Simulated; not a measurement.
**CoO: stress in a strained cell**

Aim: deform CoO (equal xy, yz and zx engineering shear strains of -1 %) and compute stress, forces and field gradients with LAPW, PAW and all-electron datasets made for the crystal.

Method: DFT LDA, scalar-relativistic.

### 1 The system as given

It takes space group I4/mmm (No. 139, tetragonal). The conventional cell has a = 3.016 Å, b = 3.016 Å, c = 4.214 Å, α = 90.00°, β = 90.00°, γ = 90.00°. Around Co (site symmetry 4/mmm) lie 6 O at 2.11 to 2.13 Å. O (site symmetry 4/mmm) has 6 Co at 2.11 to 2.13 Å as nearest neighbours.

As a file:

```
CELL_PARAMETERS angstrom
-1.50800 1.50800 2.10725
1.50800 -1.50800 2.10725
1.50800 1.50800 -2.10725
ATOMIC_POSITIONS crystal
Co 0.00000 0.00000 0.00000
O 0.50000 0.50000 0.00000
```

Atoms are numbered in the order of the input: Co1, O2.

### 2 The deformed structure

Space group I4/mmm before, C2/m after.

### 3 All-electron LAPW

The input, input.yaml:

```yaml
crystal:
  lattice:
    - [-1.5260764034, 1.5050039039, 2.1072499549]
    - [1.5050039039, -1.5260764034, 2.1072499549]
    - [1.5109964019, 1.5109964019, -2.1223299564]
  atoms:
    - { symbol: Co, position: [0.0, 0.0, 0.0], spin: 2.0 }
    - { symbol: O, position: [0.5, 0.5, 0.0] }
magnetization:
  spin_polarized: true
kpoints:
  mp_grid: { grid: [13, 13, 15] }
  band_path:
    path:
      - [0.0, 0.0, 0.0]
      - [0.0, 0.0, -0.5]
      - [0.2535766541, -0.2535766541, -0.5]
      - [-0.2535766541, -0.7464233459, 0.5]
      - [-0.5, -0.5, 0.5]
      - [0.0, 0.0, 0.0]
      - [0.5, -0.5, 0.0]
      - [0.0, -0.5, 0.0]
      - [0.0, 0.0, 0.0]
    npoints: 5
scf:
  occupations: { method: fermi_dirac, width: 0.03 }
hamiltonian:
  xc: lda
  pseudopotentials: { kind: all_electron, lapw: { basis_error: 0.001 } }
output:
  forces: true
  stress: true
  eigenvalues: true
```

Launch:

```bash
dft run input.yaml --threads 1 --pin off --max-ram 3072MiB --backend cpu --events-out ev --progress --plain --runs-dir out
```

The program printed, cut to the lines that bear on the results:

```text
LAPW: plane waves up to 9.833 Å⁻¹, error target 1.0e-3 eV per atom; small_component_spin mean_spin; O in spheres of 0.955 Å, 8 of its electrons in bands, Dirac shells []; Co in spheres of 1.152 Å, 17 of its electrons in bands, Dirac shells []
[...]
Pseudopotentials: kind: all_electron
Pseudopotential: Co, LAPW, valence charge 17, Koelling and Harmon's equation, gaussian nucleus
Pseudopotential: O, LAPW, valence charge 8, Koelling and Harmon's equation, gaussian nucleus
Functional definition: SPW92
[...]
Crystal: 2 atoms, lattice volume = 19.167 Å³
Basis set: ecut = 368.416326699316 eV, 323 PW (Γ), exchange–correlation at level 2
Bands: 18, of which v1, the nominal top of the filled ones, is band 13 counted from 1 (12 counted from 0)
Symmetry: 4 space group operations
Space group: C2/m (ITA 12), of the structure as read, at distance tolerance 2.7e-5 Å
Magnetic group: BNS 12.58 (UNI 65), of the structure as read, at distance tolerance 2.7e-5 Å
k-points: 686 of 2535
[...]
Starting moments: Σ|m| = 2 μB on 1 of 2 sites
[...]
SCF iter   1: F=—  HF=-39889.702277 eV  |F-HF|=—  |Δ(HF+E_count)|=         —  Δρ=5.88e-2 (↑5.68e-2 ↓5.88e-2)  dr2=1.50e0  dr2_m=2.71e-1  M=3.000 μB ∫|m|=3.001 μB  β_m=0.30  ethr=6.01e-3  ⟨swp⟩=2.0  Hψ=162011  notcnv=0
[...]
the basis was enlarged: its passes take 570.4 KiB over the memory plan, 2 of 2 planned eigensolver slots
[...]
SCF iter  11: F=-39888.831868 eV  HF=-39888.831868 eV  |F-HF|=6.88e-9  |Δ(HF+E_count)|=   1.57e-9  Δρ=2.94e-6 (↑1.08e-6 ↓2.94e-6)  dr2=2.29e-9  dr2_m=3.64e-10  M=2.870 μB ∫|m|=2.881 μB  ethr=4.41e-11  ⟨swp⟩=2.5  Hψ=68252  notcnv=0
[...]
NSCF: frozen V_eff on 41 k-points
SCF converged after 11 iterations
Magnetization: 2.8698 μB (13.9349 up, 11.0651 down)
Absolute magnetization: 2.8806 μB (∫|ρ↑−ρ↓|)
Spin contamination: 0.0079 ħ² per cell (⟨S²⟩ above its minimum at these occupations)
Per-site moments (μB) at R_I (Å): [(2.504368364426158, 1.1522223260488542), (0.3384091972538106, 0.9550802780400179)]
Free energy (F): -39888.831868 eV
[...]
E sigma→0 (E₀):  -39888.826100 eV
Entropy (-TS):   -0.011535 eV (-5.767 meV/atom)
Fermi energy:    13.965294 eV
[...]
--- Forces (eV/Å), atoms counted from 1 ---
  atom   1  Co    -0.00000000     0.00000000     0.00000000
  atom   2  O     -0.00000000    -0.00000000     0.00000000
[...]
--- Stress (GPa, compression-positive) ---
      -17.821023      -0.185128      -0.190218
       -0.185128     -17.821023      -0.190218
       -0.190218      -0.190218     -18.147866
  P = ⅓ Tr σ = -17.9300 GPa (-179.300 kbar)
--- Band table (eV; the first three rows and the last of 1372) ---
  k-point 0 ↑: bands = ["-489.1452", "-82.0449", "-45.7266", "-45.7033", "-45.6771", "-6.2595", "10.5088", "10.5981", "10.6075", "10.7745", "10.8241", "10.8431", "10.8466", "10.9043", "14.8284", "30.4774", "31.6344", "31.7971"]
[...]
```

Run time: 2.7 min. Hardware: 1 thread of Intel Xeon 6975P-C (Granite Rapids), shared host; peak memory 1.9 GiB.

This run gives: pressure -17.93 GPa; no gap; spin moments Co1 2.50, O2 0.34 μB.

### 4 PAW with frozen cores

The input, input.yaml:

```yaml
crystal:
  lattice:
    - [-1.5260764034, 1.5050039039, 2.1072499549]
    - [1.5050039039, -1.5260764034, 2.1072499549]
    - [1.5109964019, 1.5109964019, -2.1223299564]
  atoms:
    - { symbol: Co, position: [0.0, 0.0, 0.0], spin: 2.0 }
    - { symbol: O, position: [0.5, 0.5, 0.0] }
magnetization:
  spin_polarized: true
kpoints:
  mp_grid: { grid: [13, 13, 15] }
scf:
  occupations: { method: fermi_dirac, width: 0.03 }
hamiltonian:
  xc: lda
  pseudopotentials: { kind: paw }
output:
  forces: true
  stress: true
  eigenvalues: true
  efg: { contact_densities: true }
```

Launch:

```bash
dft run input.yaml --threads 1 --pin off --max-ram 3072MiB --backend cpu --events-out ev --progress --plain --runs-dir out
```

The program printed:

```text
Engine: dft
Pseudopotentials: kind: paw
Pseudopotential: Co, paw, valence charge 17, recommended cutoff 420 eV (normal)
Pseudopotential: O, paw, valence charge 6, recommended cutoff 420 eV (normal)
Functional definition: SPW92
  exchange = slater_x
  correlation = pw_c
Crystal: 2 atoms, lattice volume = 19.167 Å³
Basis set: ecut = 420 eV, 347 PW (Γ)
Bands: 17, of which v1, the nominal top of the filled ones, is band 12 counted from 1 (11 counted from 0)
Symmetry: 4 space group operations
Space group: C2/m (ITA 12), of the structure as read, at distance tolerance 2.7e-5 Å
Magnetic group: BNS 12.58 (UNI 65), of the structure as read, at distance tolerance 2.7e-5 Å
k-points: 686 of 2535
Non-local potential: Co, projectors of the file, l = 0: 3, l = 1: 2, l = 2: 3, l = 3: 1
Non-local potential: O, projectors of the file, l = 0: 2, l = 1: 2, l = 2: 1
PAW form: soft (Blöchl's): semilocal exchange-correlation on the pseudo side does not see the compensation charge
PAW frozen core: Co, regenerated for the run's functional, and the local potential with it (the file was generated under x = pbe(κ = 0.804, μ = 0.2195149727645171), c = pbe(β = 0.06672455060314922))
PAW frozen core: O, regenerated for the run's functional, and the local potential with it (the file was generated under x = pbe(κ = 0.804, μ = 0.2195149727645171), c = pbe(β = 0.06672455060314922))
PAW one-centre angular grid: Co, 590 points (default); XC on 64 Gauss nodes
PAW one-centre angular grid: O, 110 points (default); XC on 64 Gauss nodes
Initial density: superposition of atomic densities (chi_scale 0.1, normalization cell, long waves kept (reshape's long-wave potential 0.00 eV rms))
Starting moments: Σ|m| = 2 μB on 1 of 2 sites
Initial wavefunctions: pseudopotential atomic-orbital guess
Functional: x = slater, c = lda
SCF iter   1: F=—  HF=-5615.296122 eV  |F-HF|=—  |Δ(HF+E_count)|=         —  Δρ=1.21e-1 (↑9.52e-2 ↓1.21e-1)  dr2=6.82e0  dr2_m=6.65e-2  M=1.845 μB ∫|m|=1.845 μB  β_m=0.30  ethr=3.10e-3  ⟨swp⟩=5.0  Hψ=104054  notcnv=0
Mixer restart at iter 1: flushing history
preconditioner: auto → none  [metal: Δε(μ)=0.001 eV  Ē_g=12.920 eV  σ=0.030 eV  W_gap=0.01  n_scr=8 (ndim 8)  ℏωp=32.8 eV  f_vac=0.000  D(μ)=6.41/eV (n_scr^D=168)  sad-step TF]
SCF iter   2: F=—  HF=-5616.034661 eV  |F-HF|=—  |Δ(HF+E_count)|=   7.39e-1  Δρ=7.29e-2 (↑7.29e-2 ↓5.80e-2)  dr2=5.81e-1  dr2_m=5.90e-1  M=2.460 μB ∫|m|=2.460 μB  β_m=0.34  ethr=3.10e-3  ⟨swp⟩=3.3  Hψ=58769  notcnv=0  defer=646
SCF iter   3: F=—  HF=-5616.339156 eV  |F-HF|=—  |Δ(HF+E_count)|=   3.04e-1  Δρ=8.68e-2 (↑6.63e-2 ↓8.68e-2)  dr2=1.26e-1  dr2_m=9.63e-1  M=2.849 μB ∫|m|=2.851 μB  β_m=0.16  ethr=2.53e-3  ⟨swp⟩=2.0  Hψ=40396  notcnv=0  defer=637
SCF iter   4: F=—  HF=-5615.987700 eV  |F-HF|=—  |Δ(HF+E_count)|=         —  Δρ=3.24e-2 (↑2.23e-2 ↓3.24e-2)  dr2=3.94e-1  dr2_m=3.16e-2  M=2.472 μB ∫|m|=2.475 μB  β_m=0.67  ethr=5.49e-4  ⟨swp⟩=2.2  Hψ=43468  notcnv=0  defer=666
Mixer restart at iter 4: flushing history
SCF iter   5: F=—  HF=-5616.249408 eV  |F-HF|=—  |Δ(HF+E_count)|=   2.62e-1  Δρ=7.74e-2 (↑4.16e-2 ↓7.74e-2)  dr2=8.10e-1  dr2_m=4.05e-1  M=2.939 μB ∫|m|=2.947 μB  β_m=0.35  ethr=5.49e-4  ⟨swp⟩=3.1  Hψ=54475  notcnv=0  defer=667  recentre
SCF iter   6: F=—  HF=-5616.133173 eV  |F-HF|=—  |Δ(HF+E_count)|=   1.16e-1  Δρ=1.84e-2 (↑1.84e-2 ↓1.82e-2)  dr2=4.19e-2  dr2_m=4.54e-2  M=2.631 μB ∫|m|=2.636 μB  β_m=0.52  ethr=5.49e-4  ⟨swp⟩=3.0  Hψ=55991  notcnv=0  defer=665
SCF iter   7: F=—  HF=-5616.311236 eV  |F-HF|=—  |Δ(HF+E_count)|=   1.78e-1  Δρ=2.86e-2 (↑6.57e-3 ↓2.86e-2)  dr2=5.73e-2  dr2_m=4.65e-2  M=2.826 μB ∫|m|=2.835 μB  β_m=0.56  ethr=1.82e-4  ⟨swp⟩=2.6  Hψ=52044  notcnv=0  defer=661
SCF iter   8: F=—  HF=-5616.297092 eV  |F-HF|=—  |Δ(HF+E_count)|=   1.41e-2  Δρ=6.33e-3 (↑5.60e-3 ↓6.33e-3)  dr2=1.64e-3  dr2_m=5.51e-3  M=2.878 μB ∫|m|=2.889 μB  β_m=0.78  ethr=1.82e-4  ⟨swp⟩=2.8  Hψ=45189  notcnv=0  defer=661
SCF iter   9: F=—  HF=-5616.297520 eV  |F-HF|=—  |Δ(HF+E_count)|=   4.27e-4  Δρ=6.19e-3 (↑6.19e-3 ↓5.86e-3)  dr2=2.14e-3  dr2_m=5.86e-3  M=2.882 μB ∫|m|=2.894 μB  β_m=0.78  ethr=7.15e-6  ⟨swp⟩=2.1  Hψ=49334  notcnv=0  defer=708
SCF iter  10: F=—  HF=-5616.300254 eV  |F-HF|=—  |Δ(HF+E_count)|=   2.73e-3  Δρ=8.42e-4 (↑8.42e-4 ↓7.44e-4)  dr2=2.37e-6  dr2_m=1.08e-4  M=2.871 μB ∫|m|=2.882 μB  β_m=0.89  ethr=7.15e-6  ⟨swp⟩=2.0  Hψ=40486  notcnv=0  defer=685
SCF iter  11: F=—  HF=-5616.300266 eV  |F-HF|=—  |Δ(HF+E_count)|=   1.22e-5  Δρ=1.91e-4 (↑1.44e-4 ↓1.91e-4)  dr2=5.29e-7  dr2_m=4.49e-6  M=2.875 μB ∫|m|=2.886 μB  β_m=0.87  ethr=1.03e-8  ⟨swp⟩=2.0  Hψ=36751  notcnv=0  defer=680
SCF iter  12: F=—  HF=-5616.300266 eV  |F-HF|=—  |Δ(HF+E_count)|=   1.76e-7  Δρ=5.91e-5 (↑4.73e-5 ↓5.91e-5)  dr2=8.42e-8  dr2_m=4.55e-7  M=2.876 μB ∫|m|=2.887 μB  β_m=0.93  ethr=2.30e-9  ⟨swp⟩=2.1  Hψ=31873  notcnv=0  defer=680
SCF iter  13: F=—  HF=-5616.300266 eV  |F-HF|=—  |Δ(HF+E_count)|=   4.32e-8  Δρ=4.53e-6 (↑1.20e-6 ↓4.53e-6)  dr2=1.53e-9  dr2_m=7.86e-10  M=2.876 μB ∫|m|=2.887 μB  β_m=0.88  ethr=3.66e-10  ⟨swp⟩=2.0  Hψ=29683  notcnv=0  defer=680
SCF iter  14: F=-5616.300266 eV  HF=-5616.300266 eV  |F-HF|=4.68e-10  |Δ(HF+E_count)|=  1.74e-10  Δρ=2.75e-6 (↑1.91e-6 ↓2.75e-6)  dr2=6.27e-10  dr2_m=7.59e-10  M=2.876 μB ∫|m|=2.887 μB  ethr=6.66e-12  ⟨swp⟩=3.2  Hψ=78864  notcnv=0
SCF 1 converged in 14 iterations: F = -5616.300266 eV  dr2 = 6.27e-10
SCF converged after 14 iterations
Magnetization: 2.8756 μB (12.9378 up, 10.0622 down)
Absolute magnetization: 2.8866 μB (∫|ρ↑−ρ↓|, with the PAW one-centre terms)
Spin contamination: 0.0078 ħ² per cell (⟨S²⟩ above its minimum at these occupations)
Per-site moments (μB) at R_I (Å): [(2.410319949271865, 0.8692623371396779), (0.33997525931312755, 0.8692623371396779)]
Free energy (F): -5616.300266 eV
Harris-Foulkes:  -5616.300266 eV  (|F-HF|=4.68e-10)
Internal energy: -5616.288822 eV  (E = F + TS)
E sigma→0 (E₀):  -5616.294544 eV
Entropy (-TS):   -0.011444 eV (-5.722 meV/atom)
Fermi energy:    13.717828 eV
--- Per-component energies (eV) ---
  E_band       = -306.583271
  E_kinetic    = 616.456999
  E_local      = -3424.628966  (includes V_loc(G=0)·N_el)
  E_nonlocal   = 520.014854
  E_hartree    = 1401.137053
  E_xc         = -225.671111
  E_vxc        = -292.033167  (∫ρ·V_xc dr)
  E_paw        = -1602.101206  (= ΣΔE_a)
  E_vpaw       = -528.670251  (= ΣTr[D̂ρ^β])
  E_aug_tail   = 0.002411  (compensation charges beyond the density's cutoff)
  E_ewald      = -2902.014029
  E_core_change = 0.515172  (= ΣΔE_core)
  E_smearing   = -0.011444  (= −TS)
  E_closure    = 0.000000  (closes the sum)
  Σ components = -5616.300266   (vs F -5616.300266, Δ=0.00e0)
--- Forces (eV/Å), atoms counted from 1 ---
  atom   1  Co     0.00000000     0.00000000     0.00000000
  atom   2  O     -0.00000000    -0.00000000     0.00000000
  max |Σ_I F_I| component: 3.94e-31 eV/Å
--- Stress (GPa, compression-positive) ---
      -17.699455      -0.166453      -0.191175
       -0.166453     -17.699455      -0.191175
       -0.191175      -0.191175     -18.004993
  P = ⅓ Tr σ = -17.8013 GPa (-178.013 kbar)
--- PAW observables at the nuclei: V_zz in 10²¹ V/m², potentials from the cell's mean, atoms counted from 1 ---
  atom   1  Co V_zz =    +0.075748   η = 0.8833   by run symmetry: allowed
            electrostatic potential = -3387.296408 V   contact ρ = 114035.060119 e/Å³   contact ρ_s (e/Å³): all electrons -1.416856, valence +5.083536
  atom   2  O  V_zz =    +0.367197   η = 0.0031   by run symmetry: allowed
            electrostatic potential = -626.679979 V   contact ρ = 2125.715572 e/Å³   contact ρ_s (e/Å³): all electrons +2.701881, valence +3.253525
--- Band table (eV; the first three rows and the last of 1372) ---
  k-point 0 ↑: bands = ["-82.3049", "-45.9860", "-45.9631", "-45.9371", "-6.5214", "10.2573", "10.3457", "10.3555", "10.5202", "10.5680", "10.5954", "10.5991", "10.6472", "14.5633", "30.2144", "31.3747", "31.5380"]
  k-point 1 ↑: bands = ["-82.3047", "-45.9868", "-45.9648", "-45.9377", "-6.4564", "9.3304", "9.9593", "10.0265", "10.5462", "10.6076", "10.8781", "10.9600", "11.2956", "15.0079", "29.1526", "30.9537", "31.0315"]
  k-point 2 ↑: bands = ["-82.3040", "-45.9889", "-45.9693", "-45.9395", "-6.2743", "8.2235", "9.5873", "9.6622", "10.4324", "10.6536", "11.2762", "11.3501", "11.7456", "16.1168", "27.9220", "30.0079", "30.1766"]
  k-point 685 ↓: bands = ["-79.4459", "-43.2500", "-43.2129", "-43.1912", "-4.5483", "7.1186", "9.3606", "9.5852", "11.6156", "13.8799", "13.8943", "13.9344", "14.3323", "20.2281", "23.8490", "25.7000", "29.5569"]
```

Run time: 30 s. Hardware: 1 thread of Intel Xeon 6975P-C (Granite Rapids), shared host; peak memory 0.72 GiB.

In short: pressure -17.80 GPa; no gap; spin moments Co1 2.41, O2 0.34 μB; Vzz Co1 0.08 (η = 0.88), O2 0.37 (η = 0.00) (10²¹ V/m²).

[end of part 1 of 2]
